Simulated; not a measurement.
Crystal: TaNbW.

```xyz
3
Lattice="0.0000 2.3371 6.8807 1.6158 0.0000 6.8807 1.6158 2.3371 0.0000" Properties=species:S:1:pos:R:3 pbc="T T T"
W     1.6158    2.3371    4.5741
Ta    1.6158    2.3371    9.2347
Nb    1.6158    2.3371   13.7142
```

The cell comes from a database or a generator and needn't be the stable form of this composition.

Base run:

| Item | Value |
| --- | --- |
| Program | unnamed code |
| Functional | LDA |
| Potentials or basis | all-electron LAPW, scalar-relativistic |
| Cutoff | 266 eV |
| Density cutoff | 1063 eV |
| Basis error allowed | 0.002 eV/atom |
| k mesh | 10 × 10 × 10 |
| Occupations | fermi-dirac, width 0.05 eV |
| Spin | no spin polarisation |

Its results: pressure -10.7 GPa; largest force 0.096 eV/Å.

Task: The run is repeated on the same cell with these changes: functional from LDA to PBEsol. What comes out?

Result: Pressure -5.8 GPa; largest force 0.143 eV/Å.

PBEsol binds less tightly than LDA, so the same cell stands under more pressure.

Not every run made on this cell is shown here.

Wall time of the runs with 3 atoms in the input: PBEsol band structure, 3.8 min; LDA band structure, 3.9 min. They ran on 2 threads of Arm Neoverse V1. Each time covers all that its run computed. The hosts were shared, and the program was a development build.
